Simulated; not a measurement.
**Ga: a listed cell, distorted in several ways**

How do energy, forces, pressure and gap of Ga change under moves of single atoms, further strains and shifts, swapped elements, distortions that keep the symmetry? Each case is one self-consistent run.

Program: an electronic-structure code. Level of theory: DFT PBE, scalar-relativistic, plane waves, PAW. These are calculated values, not measurements.

1 further run of the same task is left out (set aside as unsound or not needed).

## 1. The structure to begin with

The structure is orthorhombic, space group Cmcm (No. 63). The conventional cell has a = 2.900 Å, b = 8.130 Å, c = 3.170 Å, α = 90.00°, β = 90.00°, γ = 90.00°. Around Ga (site symmetry m2m) lie 8 Ga at 2.68 to 2.90 Å.

As a file:

```cif
data_structure
_symmetry_space_group_name_H-M 'P 1'
_symmetry_Int_Tables_number 1
_cell_length_a 4.3159
_cell_length_b 4.3159
_cell_length_c 3.1700
_cell_angle_alpha 90.000
_cell_angle_beta 90.000
_cell_angle_gamma 140.737
_cell_volume 37.37
loop_
_atom_site_label
_atom_site_type_symbol
_atom_site_fract_x
_atom_site_fract_y
_atom_site_fract_z
_atom_site_occupancy
Ga1 Ga 0.86700 0.13300 0.25000 1
Ga2 Ga 0.13300 0.86700 0.75000 1
```

The structure comes from the Crystallography Open Database.

## 2. A single atom displaced

What differs from the listed cell: atom 2 (Ga) moved by 0.15 Å.

The input, input.yaml:

```yaml
crystal:
  lattice:
    - [1.45, -4.065, 0.0]
    - [1.45, 4.065, 0.0]
    - [0.0, 0.0, 3.17]
  atoms:
    - { symbol: Ga, position: [0.867, 0.133, 0.25] }
    - { symbol: Ga, position: [0.1411114179, 0.8532540993, 0.7119652997] }
basis:
  ecutwfc: 420
kpoints:
  mp_grid: { grid: [14, 14, 12] }
hamiltonian:
  xc: pbe
scf:
  occupations: { method: gaussian, width: 0.1 }
output:
  forces: true
  stress: true
  eigenvalues: true
```

Launch:

```console
dft run input.yaml --threads 1 --pin off --max-ram 1331MiB --backend cpu --events-out ev --progress --plain --runs-dir out
```

The program printed (excerpt; [...] marks lines left out):

```text
Warning: RAYON_NUM_THREADS=1 ignored (pool sized by the plan → 1); use --threads N
[...]
Pseudopotentials: kind: paw
Pseudopotential: Ga, paw, valence charge 13, recommended cutoff 420 eV (normal), Ga.paw
Functional definition: PBE
[...]
Crystal: 2 atoms, lattice volume = 37.370 Å³
Basis set: ecut = 420 eV, 723 PW (Γ), exchange–correlation on 60×60×48 points (8 copies of the dense FFT grid, shifted against one another)
Bands: 17, of which v1, the nominal top of the filled ones, is band 13 counted from 1 (12 counted from 0)
Symmetry: 2 space group operations
Space group: P-1 (ITA 2), of the structure as read, at distance tolerance 3.3e-5 Å
k-points: 1180 of 2352
[...]
SCF iter   1: F=—  HF=-7565.973172 eV  |F-HF|=—  |Δ(HF+E_count)|=         —  Δρ=1.11e-3  dr2=4.09e-4  ethr=1.77e-3  ⟨swp⟩=5.1  Hψ=91397  notcnv=0
[...]
SCF iter   7: F=-7565.972680 eV  HF=-7565.972680 eV  |F-HF|=2.08e-9  |Δ(HF+E_count)|=   5.78e-8  Δρ=4.11e-6  dr2=3.87e-9  ethr=3.85e-10  ⟨swp⟩=4.8  Hψ=79033  notcnv=0
[...]
SCF converged after 7 iterations
Free energy (F): -7565.972680 eV
[...]
E sigma→0 (E₀):  -7565.970633 eV
Entropy (-TS):   -0.004095 eV (-2.047 meV/atom)
Fermi energy:    9.892663 eV
[...]
--- Forces (eV/Å), atoms counted from 1 ---
  atom   1  Ga    -0.00504048    -0.21018827    -0.17946605
  atom   2  Ga     0.00504048     0.21018827     0.17946605
[...]
--- Stress (GPa, compression-positive) ---
        0.991894       0.037406       0.014176
        0.037406       1.946093       0.283382
        0.014176       0.283381       2.737595
  P = ⅓ Tr σ = 1.8919 GPa (18.919 kbar)
--- Band table (eV; the first three rows and the last of 1180) ---
  k-point 0: bands = ["-5.3216", "-5.2825", "-5.2337", "-5.1925", "-5.0684", "-5.0067", "-4.9769", "-4.9673", "-4.9256", "-4.8171", "-1.4251", "7.6602", "8.2847", "12.7573", "16.2878", "17.3770", "18.9126"]
[...]
```

Run time: 27 s. Hardware: 1 thread of an x86-64 CPU, shared host; peak memory 0.91 GiB.

## 3. One atom moved

The change: atom 2 (Ga) moved by 0.09 Å.

Edit input.yaml of step 2 so:

```diff
@@ -7,3 +7,3 @@
     - { symbol: Ga, position: [0.867, 0.133, 0.25] }
-    - { symbol: Ga, position: [0.1411114179, 0.8532540993, 0.7119652997] }
+    - { symbol: Ga, position: [0.1496554481, 0.8741031726, 0.726807571] }
 basis:
```

Launch:

```console
dft run input.yaml --threads 1 --pin off --max-ram 1331MiB --backend cpu --events-out ev --progress --plain --runs-dir out
```

The program printed (excerpt; [...] marks lines left out):

```text
Warning: RAYON_NUM_THREADS=1 ignored (pool sized by the plan → 1); use --threads N
[...]
[... 3 set-up lines as earlier in the session ...]
[...]
Crystal: 2 atoms, lattice volume = 37.370 Å³
Basis set: ecut = 420 eV, 723 PW (Γ), exchange–correlation on 60×60×48 points (8 copies of the dense FFT grid, shifted against one another)
Bands: 17, of which v1, the nominal top of the filled ones, is band 13 counted from 1 (12 counted from 0)
[... 2 set-up lines as earlier in the session ...]
k-points: 1180 of 2352
[...]
SCF iter   1: F=—  HF=-7565.984370 eV  |F-HF|=—  |Δ(HF+E_count)|=         —  Δρ=1.14e-3  dr2=4.65e-4  ethr=1.77e-3  ⟨swp⟩=5.1  Hψ=90915  notcnv=0
[...]
SCF iter   6: F=-7565.983880 eV  HF=-7565.983880 eV  |F-HF|=9.32e-8  |Δ(HF+E_count)|=   1.68e-6  Δρ=1.63e-5  dr2=7.13e-8  ethr=3.85e-10  ⟨swp⟩=4.0  Hψ=93785  notcnv=0
[...]
SCF converged after 6 iterations
Free energy (F): -7565.983880 eV
[...]
E sigma→0 (E₀):  -7565.981834 eV
Entropy (-TS):   -0.004092 eV (-2.046 meV/atom)
Fermi energy:    9.892410 eV
[...]
--- Forces (eV/Å), atoms counted from 1 ---
  atom   1  Ga     0.01341692     0.02036925    -0.10698832
  atom   2  Ga    -0.01341692    -0.02036925     0.10698832
[...]
--- Stress (GPa, compression-positive) ---
        0.116925      -0.114944      -0.031361
       -0.114944       2.197548      -0.056502
       -0.031361      -0.056502       2.699567
  P = ⅓ Tr σ = 1.6713 GPa (16.713 kbar)
--- Band table (eV; the first three rows and the last of 1180) ---
  k-point 0: bands = ["-5.3144", "-5.2836", "-5.2162", "-5.2069", "-5.0361", "-4.9995", "-4.9714", "-4.9578", "-4.9395", "-4.8021", "-1.3957", "7.6167", "8.2849", "12.7560", "16.3753", "17.5538", "18.7389"]
[...]
```

It took 28 s on 1 thread of an x86-64 CPU, shared host; peak memory 0.91 GiB.

## 4. A distortion that keeps the symmetry

The change: strain xx, yy, zz, yz, xz, xy = +7.0, +4.7, +3.2, +0.0, +0.0, +0.0 %; atoms moved by 0.06 Å root mean square, at most 0.06 Å.

The input, input.yaml:

```yaml
crystal:
  lattice:
    - [1.550862, -4.25512005, 0.0]
    - [1.550862, 4.25512005, 0.0]
    - [0.0, 0.0, 3.2725495]
  atoms:
    - { symbol: Ga, position: [0.8743800738, 0.1256199262, 0.25] }
    - { symbol: Ga, position: [0.1256199262, 0.8743800738, 0.75] }
basis:
  ecutwfc: 420
kpoints:
  mp_grid: { grid: [16, 16, 14] }
hamiltonian:
  xc: pbe
scf:
  occupations: { method: gaussian, width: 0.1 }
output:
  forces: true
  stress: true
  eigenvalues: true
  populations: true
```

Launch:

```console
dft run input.yaml --threads 1 --pin off --max-ram 1331MiB --backend cpu --events-out ev --progress --plain --runs-dir out
```

The program printed (excerpt; [...] marks lines left out):

```text
Warning: RAYON_NUM_THREADS=1 ignored (pool sized by the plan → 1); use --threads N
[...]
[... 3 set-up lines as earlier in the session ...]
[...]
Crystal: 2 atoms, lattice volume = 43.192 Å³
Basis set: ecut = 420 eV, 853 PW (Γ), exchange–correlation on 64×64×48 points (8 copies of the dense FFT grid, shifted against one another)
Bands: 17, of which v1, the nominal top of the filled ones, is band 13 counted from 1 (12 counted from 0)
Symmetry: 8 space group operations
Space group: Cmcm (ITA 63), of the structure as read, at distance tolerance 3.5e-5 Å
k-points: 584 of 3584
[...]
SCF iter   1: F=—  HF=-7565.869497 eV  |F-HF|=—  |Δ(HF+E_count)|=         —  Δρ=1.20e-3  dr2=7.50e-4  ethr=1.77e-3  ⟨swp⟩=5.2  Hψ=45452  notcnv=0
[...]
SCF iter   6: F=-7565.868924 eV  HF=-7565.868924 eV  |F-HF|=1.55e-9  |Δ(HF+E_count)|=   1.71e-7  Δρ=1.00e-5  dr2=5.77e-8  ethr=3.85e-10  ⟨swp⟩=3.5  Hψ=44344  notcnv=0
[...]
SCF converged after 6 iterations
Free energy (F): -7565.868924 eV
[...]
E sigma→0 (E₀):  -7565.866995 eV
Entropy (-TS):   -0.003859 eV (-1.930 meV/atom)
Fermi energy:    7.996080 eV
[...]
--- Forces (eV/Å), atoms counted from 1 ---
  atom   1  Ga     0.00000000     0.57943015     0.00000000
  atom   2  Ga     0.00000000    -0.57943015     0.00000000
[...]
--- Stress (GPa, compression-positive) ---
       -5.795567       0.000000       0.000000
        0.000000      -1.938824       0.000000
        0.000000       0.000000      -2.208904
  P = ⅓ Tr σ = -3.3144 GPa (-33.144 kbar)
--- Band table (eV; the first three rows and the last of 584) ---
  k-point 0: bands = ["-6.9999", "-6.9924", "-6.9424", "-6.8668", "-6.7719", "-6.7609", "-6.7573", "-6.7526", "-6.7234", "-6.5893", "-2.1811", "6.1086", "6.1772", "11.0930", "14.6045", "14.8806", "14.9714"]
[...]
--- Löwdin populations: 2 sites ---
  site symbol       q [e]
     0     Ga     12.9832
     1     Ga     12.9832
  spilling = 0.001295 (of n_electrons = 26.000000)
```

Run time: 20 s. Hardware: 1 thread of an x86-64 CPU, shared host; peak memory 0.66 GiB.

By site:

| atom | Löwdin electrons |
| --- | --- |
| Ga1 | 12.98 |
| Ga2 | 12.98 |

## 5. A change within a subgroup

Against the listed cell: strain xx, yy, zz, yz, xz, xy = +0.3, +0.9, -5.4, +1.3, +1.5, -3.9 %; atoms moved by 0.03 Å root mean square, at most 0.03 Å.

The input, input.yaml:

```yaml
crystal:
  lattice:
    - [1.61247515, -4.15895705, -0.03294185]
    - [1.29694985, 4.04640805, 0.07673185]
    - [0.047867, 0.0427633, 2.9996442]
  atoms:
    - { symbol: Ga, position: [0.8660557706, 0.1253472605, 0.2496924183] }
    - { symbol: Ga, position: [0.1339442294, 0.8746527395, 0.7503075817] }
basis:
  ecutwfc: 420
kpoints:
  mp_grid: { grid: [14, 14, 12] }
hamiltonian:
  xc: pbe
scf:
  occupations: { method: gaussian, width: 0.1 }
output:
  forces: true
  stress: true
  eigenvalues: true
```

Launch:

```console
dft run input.yaml --threads 1 --pin off --max-ram 1331MiB --backend cpu --events-out ev --progress --plain --runs-dir out
```

The program printed (excerpt; [...] marks lines left out):

```text
Warning: RAYON_NUM_THREADS=1 ignored (pool sized by the plan → 1); use --threads N
[...]
[... 3 set-up lines as earlier in the session ...]
[...]
Crystal: 2 atoms, lattice volume = 35.736 Å³
Basis set: ecut = 420 eV, 691 PW (Γ), exchange–correlation on 60×60×48 points (8 copies of the dense FFT grid, shifted against one another)
Bands: 17, of which v1, the nominal top of the filled ones, is band 13 counted from 1 (12 counted from 0)
[... 2 set-up lines as earlier in the session ...]
k-points: 1180 of 2352
[...]
SCF iter   1: F=—  HF=-7565.907357 eV  |F-HF|=—  |Δ(HF+E_count)|=         —  Δρ=1.06e-3  dr2=3.90e-4  ethr=1.77e-3  ⟨swp⟩=5.1  Hψ=94515  notcnv=0
[...]
SCF iter   6: F=-7565.906854 eV  HF=-7565.906854 eV  |F-HF|=3.00e-8  |Δ(HF+E_count)|=   6.75e-7  Δρ=9.51e-6  dr2=2.52e-8  ethr=3.85e-10  ⟨swp⟩=4.0  Hψ=93566  notcnv=0
[...]
SCF converged after 6 iterations
Free energy (F): -7565.906854 eV
[...]
E sigma→0 (E₀):  -7565.905063 eV
Entropy (-TS):   -0.003582 eV (-1.791 meV/atom)
Fermi energy:    10.509206 eV
[...]
--- Forces (eV/Å), atoms counted from 1 ---
  atom   1  Ga    -0.07533062     0.50426493    -0.02799776
  atom   2  Ga     0.07533062    -0.50426493     0.02799776
[...]
--- Stress (GPa, compression-positive) ---
        0.154995       0.177673       0.256460
        0.177674       7.663909      -0.980344
        0.256460      -0.980344       7.221576
  P = ⅓ Tr σ = 5.0135 GPa (50.135 kbar)
--- Band table (eV; the first three rows and the last of 1180) ---
  k-point 0: bands = ["-4.7817", "-4.7128", "-4.6609", "-4.6128", "-4.4311", "-4.3987", "-4.3952", "-4.3847", "-4.3654", "-4.1809", "-1.1028", "7.7142", "8.6252", "14.6981", "17.8406", "18.3842", "18.4437"]
[...]
```

Wall time 25 s (1 thread of an x86-64 CPU, shared host); peak memory 0.88 GiB.

## 6. A distortion of lower symmetry

What differs from the listed cell: strain xx, yy, zz, yz, xz, xy = +3.3, +3.6, +5.3, +0.0, +2.0, +0.0 %; atoms moved by 0.25 Å root mean square, at most 0.25 Å.

The input, input.yaml:

```yaml
crystal:
  lattice:
    - [1.498401, -4.21040505, 0.029]
    - [1.498401, 4.21040505, 0.029]
    - [0.0634, 0.0, 3.3374077]
  atoms:
    - { symbol: Ga, position: [0.8977503075, 0.1022496925, 0.25] }
    - { symbol: Ga, position: [0.1022496925, 0.8977503075, 0.75] }
basis:
  ecutwfc: 420
kpoints:
  mp_grid: { grid: [14, 14, 12] }
hamiltonian:
  xc: pbe
scf:
  occupations: { method: gaussian, width: 0.1 }
output:
  forces: true
  stress: true
  eigenvalues: true
  populations: true
```

Launch:

```console
dft run input.yaml --threads 1 --pin off --max-ram 1331MiB --backend cpu --events-out ev --progress --plain --runs-dir out
```

The program printed (excerpt; [...] marks lines left out):

```text
Warning: RAYON_NUM_THREADS=1 ignored (pool sized by the plan → 1); use --threads N
[...]
[... 3 set-up lines as earlier in the session ...]
[...]
Crystal: 2 atoms, lattice volume = 42.095 Å³
Basis set: ecut = 420 eV, 825 PW (Γ), exchange–correlation on 60×60×48 points (8 copies of the dense FFT grid, shifted against one another)
Bands: 17, of which v1, the nominal top of the filled ones, is band 13 counted from 1 (12 counted from 0)
Symmetry: 4 space group operations
Space group: C2/c (ITA 15), of the structure as read, at distance tolerance 3.5e-5 Å
k-points: 639 of 2352
[...]
SCF iter   1: F=—  HF=-7565.392319 eV  |F-HF|=—  |Δ(HF+E_count)|=         —  Δρ=1.38e-3  dr2=7.66e-4  ethr=1.77e-3  ⟨swp⟩=5.4  Hψ=50635  notcnv=0
[...]
SCF iter   7: F=-7565.392039 eV  HF=-7565.392039 eV  |F-HF|=4.31e-8  |Δ(HF+E_count)|=   3.84e-8  Δρ=1.11e-5  dr2=3.29e-8  ethr=3.85e-10  ⟨swp⟩=4.5  Hψ=39733  notcnv=0
[...]
SCF converged after 7 iterations
Free energy (F): -7565.392039 eV
[...]
E sigma→0 (E₀):  -7565.390097 eV
Entropy (-TS):   -0.003884 eV (-1.942 meV/atom)
Fermi energy:    8.222958 eV
[...]
--- Forces (eV/Å), atoms counted from 1 ---
  atom   1  Ga    -0.00000000     2.32204864     0.00000000
  atom   2  Ga     0.00000000    -2.32204864    -0.00000000
[...]
--- Stress (GPa, compression-positive) ---
       -5.563697       0.000000       0.186560
        0.000000       6.961944       0.000000
        0.186560       0.000000       8.520407
  P = ⅓ Tr σ = 3.3062 GPa (33.062 kbar)
--- Band table (eV; the first three rows and the last of 639) ---
  k-point 0: bands = ["-7.1219", "-7.0003", "-6.9515", "-6.7048", "-6.7017", "-6.6771", "-6.5576", "-6.5412", "-6.4905", "-6.3260", "-2.3421", "6.4616", "6.6241", "10.3874", "14.0740", "14.9971", "17.2934"]
[...]
--- Löwdin populations: 2 sites ---
  site symbol       q [e]
     0     Ga     12.9810
     1     Ga     12.9810
  spilling = 0.001458 (of n_electrons = 26.000000)
```

Run time: 19 s. Hardware: 1 thread of an x86-64 CPU, shared host; peak memory 0.67 GiB.

By site:

| atom | Löwdin electrons |
| --- | --- |
| Ga1 | 12.98 |
| Ga2 | 12.98 |

(Continued in part 2 of 2.)
